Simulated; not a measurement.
# The ruthenium atom (quintet): the correlation ladder, def2-TZVP, part 2 of 2

Gaussian basis; def2-TZVP, core rule «outside noble gas», up to 4 orbitals frozen. The steps go on from the part before.

**7. CCSDT(Q) on UHF**

Input file in.yaml:

```yaml
crystal:
  periodic: [false, false, false]
  atoms:
    - {symbol: Ru, position_ang: [0.000000, 0.000000, 0.000000]}
basis:
  gaussian: {orbitals: def2-TZVP}
magnetization: {spin_polarized: true, initial_magnetization: 4}
correlation: {method: ccsdt_q, electrons: outside_noble_gas}
```

On the command line:

```bash
$ dft run in.yaml --threads 1 --pin off --events-out ev --progress --plain --max-ram 2393MiB
```

Log (excerpt; [...] marks lines left out):

```text
Functional definition: HF
  name "HF"
  cite "Fock, Z. Phys. 61, 126 (1930) doi:10.1007/BF01340294"
  parent pbe
[...]
356 factors; integrals over basis functions are off by at most 3.3e-8 eV
[...]
mean field -2561.16676154 eV, -94.1211424656 hartree, gradient 8.6e-6 eV, S^2 6.003094; 22 other end points of the search recorded, 0 dependent functions left out
determinant -2561.16676154 eV, -94.1211424656 hartree, with singles and doubles -2565.03221407 eV, -94.2631952259 hartree
determinant -2560.86568014 eV, -94.1100779280 hartree, with singles and doubles -2564.83998564 eV, -94.2561309613 hartree
determinant -2560.49761291 eV, -94.0965517068 hartree, with singles and doubles -2564.48755020 eV, -94.2431791978 hartree
determinant -2560.49757171 eV, -94.0965501927 hartree, with singles and doubles -2564.48785678 eV, -94.2431904642 hartree
[...]
determinant -2560.49761291 eV, -94.0965517068 hartree, with singles and doubles -2564.48764344 eV, -94.2431826242 hartree
determinant -2560.49757171 eV, -94.0965501927 hartree, with singles and doubles -2564.48759038 eV, -94.2431806742 hartree
determinant -2560.49749261 eV, -94.0965472859 hartree, with singles and doubles -2564.48748059 eV, -94.2431766395 hartree
determinant -2560.47023318 eV, -94.0955455204 hartree, with singles and doubles -2564.46879715 eV, -94.2424900360 hartree
4 core orbitals not correlated: weight in the atoms' cores, before any rotation towards them, 0.999 or more for the frozen orbitals, at most 0.000 for the correlated occupied ones
reference -2561.16676154 eV, -94.1211424656 hartree; 6, 2 occupied and 30, 34 virtual orbitals, 356 factors
second order -3.69702241 eV of doubles, -0.00000000 eV of singles
cycle   1  -3.80501098 eV  change   -1.1e-1 eV  update   4.4e-2
[...]
cycle  14  -3.95318611 eV  change   -8.9e-7 eV  update   6.4e-7
perturbative correction -0.00434134 eV, -0.0001595412 hartree
Total energy: -2565.12428899 eV, -94.2665789167 hartree
```

It took 17 s on 1 thread of Intel Xeon Platinum 8375C at 2.90GHz, shared host.

From the report: ⟨S²⟩ of the determinant 6.003 (pure quintet: 6.00); correlation -3.9575 eV; T1 0.011; largest double amplitude 0.04.

**8. CASSCF and MRCISD+Q, 8 electrons in 6 orbitals**

Input file in.yaml:

```yaml
crystal:
  periodic: [false, false, false]
  atoms:
    - {symbol: Ru, position_ang: [0.000000, 0.000000, 0.000000]}
basis:
  gaussian: {orbitals: def2-TZVP}
magnetization: {spin_polarized: false, initial_magnetization: 4}
correlation: {method: fic_mrcisd_q, electrons: outside_noble_gas, active_space: {window: {electrons: 8, orbitals: 6}, shells: [{species: Ru, l: s, shell: 5}, {species: Ru, l: d, shell: 4}]}}
```

Same command.

Log (excerpt; [...] marks lines left out):

```text
Functional definition: HF
  name "HF"
  cite "Fock, Z. Phys. 61, 126 (1930) doi:10.1007/BF01340294"
  parent pbe
[...]
356 factors; integrals over basis functions are off by at most 3.3e-8 eV
[...]
mean field -2561.02844841 eV, -94.1160595516 hartree, gradient 1.1e-6 eV, S^2 6.000000; 11 other end points of the search recorded, 0 dependent functions left out
reference -2561.02844841 eV, -94.1160595516 hartree; 10, 6 occupied and 30, 34 virtual orbitals, 356 factors
state -2561.02844841 eV, -94.1160595516 hartree
contracted CI cycle   1: correlation 0.00000000 eV, 0.0000000000 hartree, residual 2.05e1 eV
contracted CI cycle   2: correlation -3.71098830 eV, -0.1363763047 hartree, residual 1.42e0 eV
contracted CI cycle   3: correlation -3.75921697 eV, -0.1381486756 hartree, residual 5.13e-1 eV
contracted CI cycle   4: correlation -3.76407135 eV, -0.1383270706 hartree, residual 1.44e-1 eV
contracted CI cycle   5: correlation -3.76452623 eV, -0.1383437874 hartree, residual 4.47e-2 eV
contracted CI cycle   6: correlation -3.76456335 eV, -0.1383451513 hartree, residual 1.28e-2 eV
contracted CI cycle   7: correlation -3.76456635 eV, -0.1383452617 hartree, residual 3.12e-3 eV
contracted CI cycle   8: correlation -3.76456657 eV, -0.1383452697 hartree, residual 7.77e-4 eV
contracted CI cycle   9: correlation -3.76456658 eV, -0.1383452700 hartree, residual 1.65e-4 eV
state -2561.02844841 eV, -94.1160595516 hartree; corrected -2564.96858849 eV, -94.2608570290 hartree
Total energy: -2564.96858849 eV, -94.2608570290 hartree
Checks for a lower state left out: starts, orbital_swaps
```

Run time: 2.2 s. Hardware: 1 thread of Intel Xeon Platinum 8375C at 2.90GHz, shared host.

From the report: 4 determinants; active occupations 2.00, 2.00, 1.00, 1.00, 1.00, 1.00.

**9. CASSCF and MRCISD+Q(relaxed), 8 electrons in 6 orbitals**

Input file in.yaml:

```yaml
crystal:
  periodic: [false, false, false]
  atoms:
    - {symbol: Ru, position_ang: [0.000000, 0.000000, 0.000000]}
basis:
  gaussian: {orbitals: def2-TZVP}
magnetization: {spin_polarized: false, initial_magnetization: 4}
correlation: {method: fic_mrcisd_q_relaxed, electrons: outside_noble_gas, active_space: {window: {electrons: 8, orbitals: 6}, shells: [{species: Ru, l: s, shell: 5}, {species: Ru, l: d, shell: 4}]}}
```

The command is unchanged.

Log (excerpt; [...] marks lines left out):

```text
Functional definition: HF
  name "HF"
  cite "Fock, Z. Phys. 61, 126 (1930) doi:10.1007/BF01340294"
  parent pbe
[...]
356 factors; integrals over basis functions are off by at most 3.3e-8 eV
[...]
mean field -2561.02844841 eV, -94.1160595516 hartree, gradient 1.1e-6 eV, S^2 6.000000; 11 other end points of the search recorded, 0 dependent functions left out
reference -2561.02844841 eV, -94.1160595516 hartree; 10, 6 occupied and 30, 34 virtual orbitals, 356 factors
state -2561.02844841 eV, -94.1160595516 hartree
contracted CI cycle   1: correlation 0.00000000 eV, 0.0000000000 hartree, residual 2.05e1 eV
contracted CI cycle   2: correlation -3.71098830 eV, -0.1363763047 hartree, residual 1.42e0 eV
contracted CI cycle   3: correlation -3.75921697 eV, -0.1381486756 hartree, residual 5.13e-1 eV
contracted CI cycle   4: correlation -3.76407135 eV, -0.1383270706 hartree, residual 1.44e-1 eV
contracted CI cycle   5: correlation -3.76452623 eV, -0.1383437874 hartree, residual 4.47e-2 eV
contracted CI cycle   6: correlation -3.76456335 eV, -0.1383451513 hartree, residual 1.28e-2 eV
contracted CI cycle   7: correlation -3.76456635 eV, -0.1383452617 hartree, residual 3.12e-3 eV
contracted CI cycle   8: correlation -3.76456657 eV, -0.1383452697 hartree, residual 7.77e-4 eV
contracted CI cycle   9: correlation -3.76456658 eV, -0.1383452700 hartree, residual 1.65e-4 eV
state -2561.02844841 eV, -94.1160595516 hartree; corrected -2564.96858849 eV, -94.2608570290 hartree
Total energy: -2564.96858849 eV, -94.2608570290 hartree
Checks for a lower state left out: starts, orbital_swaps
```

Wall time 1.7 s (1 thread of Intel Xeon Platinum 8375C at 2.90GHz, shared host).

From the report: 4 determinants; active occupations 2.00, 2.00, 1.00, 1.00, 1.00, 1.00.

**10. CASSCF and NEVPT4(SD), 8 electrons in 6 orbitals**

Input file in.yaml:

```yaml
crystal:
  periodic: [false, false, false]
  atoms:
    - {symbol: Ru, position_ang: [0.000000, 0.000000, 0.000000]}
basis:
  gaussian: {orbitals: def2-TZVP}
magnetization: {spin_polarized: false, initial_magnetization: 4}
correlation: {method: fic_nevpt4_sd, electrons: outside_noble_gas, active_space: {window: {electrons: 8, orbitals: 6}, shells: [{species: Ru, l: s, shell: 5}, {species: Ru, l: d, shell: 4}]}}
```

Launched as before.

Log (excerpt; [...] marks lines left out):

```text
Functional definition: HF
  name "HF"
  cite "Fock, Z. Phys. 61, 126 (1930) doi:10.1007/BF01340294"
  parent pbe
[...]
356 factors; integrals over basis functions are off by at most 3.3e-8 eV
[...]
mean field -2561.02844841 eV, -94.1160595516 hartree, gradient 1.1e-6 eV, S^2 6.000000; 11 other end points of the search recorded, 0 dependent functions left out
reference -2561.02844841 eV, -94.1160595516 hartree; 10, 6 occupied and 30, 34 virtual orbitals, 356 factors
state -2561.02844841 eV, -94.1160595516 hartree
state -2561.02844841 eV, -94.1160595516 hartree; corrected -2564.90591560 eV, -94.2585538426 hartree
Total energy: -2564.90591560 eV, -94.2585538426 hartree
Checks for a lower state left out: starts, orbital_swaps
```

Wall time 2.5 s (1 thread of Intel Xeon Platinum 8375C at 2.90GHz, shared host).

From the report: 4 determinants; active occupations 2.00, 2.00, 1.00, 1.00, 1.00, 1.00.

**11. CASSCF and NEVPT2, 8 electrons in 6 orbitals**

Input file in.yaml:

```yaml
crystal:
  periodic: [false, false, false]
  atoms:
    - {symbol: Ru, position_ang: [0.000000, 0.000000, 0.000000]}
basis:
  gaussian: {orbitals: def2-TZVP}
magnetization: {spin_polarized: false, initial_magnetization: 4}
correlation: {method: sc_nevpt2, electrons: outside_noble_gas, active_space: {window: {electrons: 8, orbitals: 6}, shells: [{species: Ru, l: s, shell: 5}, {species: Ru, l: d, shell: 4}]}}
```

Launched as before.

Log (excerpt; [...] marks lines left out):

```text
Functional definition: HF
  name "HF"
  cite "Fock, Z. Phys. 61, 126 (1930) doi:10.1007/BF01340294"
  parent pbe
[...]
356 factors; integrals over basis functions are off by at most 3.3e-8 eV
[...]
mean field -2561.02844841 eV, -94.1160595516 hartree, gradient 1.1e-6 eV, S^2 6.000000; 11 other end points of the search recorded, 0 dependent functions left out
reference -2561.02844841 eV, -94.1160595516 hartree; 10, 6 occupied and 30, 34 virtual orbitals, 356 factors
state -2561.02844841 eV, -94.1160595516 hartree
state -2561.02844841 eV, -94.1160595516 hartree; corrected -2564.25903745 eV, -94.2347815091 hartree
Total energy: -2564.25903745 eV, -94.2347815091 hartree
Checks for a lower state left out: starts, orbital_swaps
```

Wall time 1.2 s (1 thread of Intel Xeon Platinum 8375C at 2.90GHz, shared host).

From the report: 4 determinants; active occupations 2.00, 2.00, 1.00, 1.00, 1.00, 1.00.

**12. How many determinants matter**

Natural occupations of the CASSCF valence state about the gap (report; correlated orbitals 1 to 6): 2.000, 2.000, 1.000, 1.000, 1.000, 1.000. The count of effectively unpaired electrons, Σ n²(2 − n)², is 4.00; a single determinant of this spin has 4.

**13. Misses and costs**

No level here is safe as a reference; RCCSDT(Q) serves as a yardstick only. Rows without a time come out of other runs: HF, MP2 and CCSD of CCSD(T), CCSDT of CCSDT(Q), CASSCF and MRCISD of the multireference runs.

Differences are taken before rounding.

| method | energy from the lowest RHF (kJ/mol) | from RCCSDT(Q) (kJ/mol) | time |
| --- | --- | --- | --- |
| RHF | 0.0 | +384.6 |  |
| UHF | -13.3 | +371.2 |  |
| RMP2 | -358.9 | +25.7 |  |
| UMP2 | -370.1 | +14.5 |  |
| CISD | -364.0 | +20.5 | 5.5 s |
| RCCSD | -375.6 | +9.0 |  |
| UCCSD | -386.3 | -1.8 |  |
| RCCSD(T) | -383.2 | +1.4 | 9.5 s |
| UCCSD(T) | -393.9 | -9.3 | 9 s |
| RCCSDT | -384.1 | +0.4 |  |
| UCCSDT | -394.8 | -10.2 |  |
| RCCSDT(Q) | -384.6 | 0 | 17 s |
| UCCSDT(Q) | -395.2 | -10.6 | 17 s |
| CASSCF valence | 0.0 | +384.6 |  |
| NEVPT2 valence | -311.7 | +72.9 | 1.2 s |
| NEVPT4(SD) valence | -374.1 | +10.4 | 2.5 s |
| MRCISD valence | -363.2 | +21.3 |  |
| MRCISD+Q valence | -380.2 | +4.4 | 2.2 s |
| MRCISD+Q(relaxed) valence | -380.2 | +4.4 | 1.7 s |

Among the levels timed on like hardware and quicker than the yardstick, those that no quicker one beats, quickest first: NEVPT2 valence (1.2 s, +72.9 kJ/mol); MRCISD+Q(relaxed) valence (1.7 s, +4.4 kJ/mol); RCCSD(T) (9.5 s, +1.4 kJ/mol).

**14. Results**

The summary covers parts 1 to 2.

```
                         quantity         value
   RCCSDT(Q) below the RHF energy    -3.9857 eV
              RMP2 from RCCSDT(Q)  +25.7 kJ/mol
              UMP2 from RCCSDT(Q)  +14.5 kJ/mol
             RCCSD from RCCSDT(Q)   +9.0 kJ/mol
          RCCSD(T) from RCCSDT(Q)   +1.4 kJ/mol
          UCCSD(T) from RCCSDT(Q)   -9.3 kJ/mol
         UCCSDT(Q) from RCCSDT(Q)  -10.6 kJ/mol
    NEVPT2 valence from RCCSDT(Q)  +72.9 kJ/mol
NEVPT4(SD) valence from RCCSDT(Q)  +10.4 kJ/mol
  MRCISD+Q valence from RCCSDT(Q)   +4.4 kJ/mol
                    T1 diagnostic         0.013
   effectively unpaired electrons          4.00
```

What this shows: RCCSD(T) misses by +1.4 kJ/mol, 0.4 % of the correlation energy. CCSD(T) misses by +1.4 kJ/mol on the restricted determinant and by -9.3 kJ/mol on the unrestricted one; the two need not hold the same state or core. One determinant dominates.
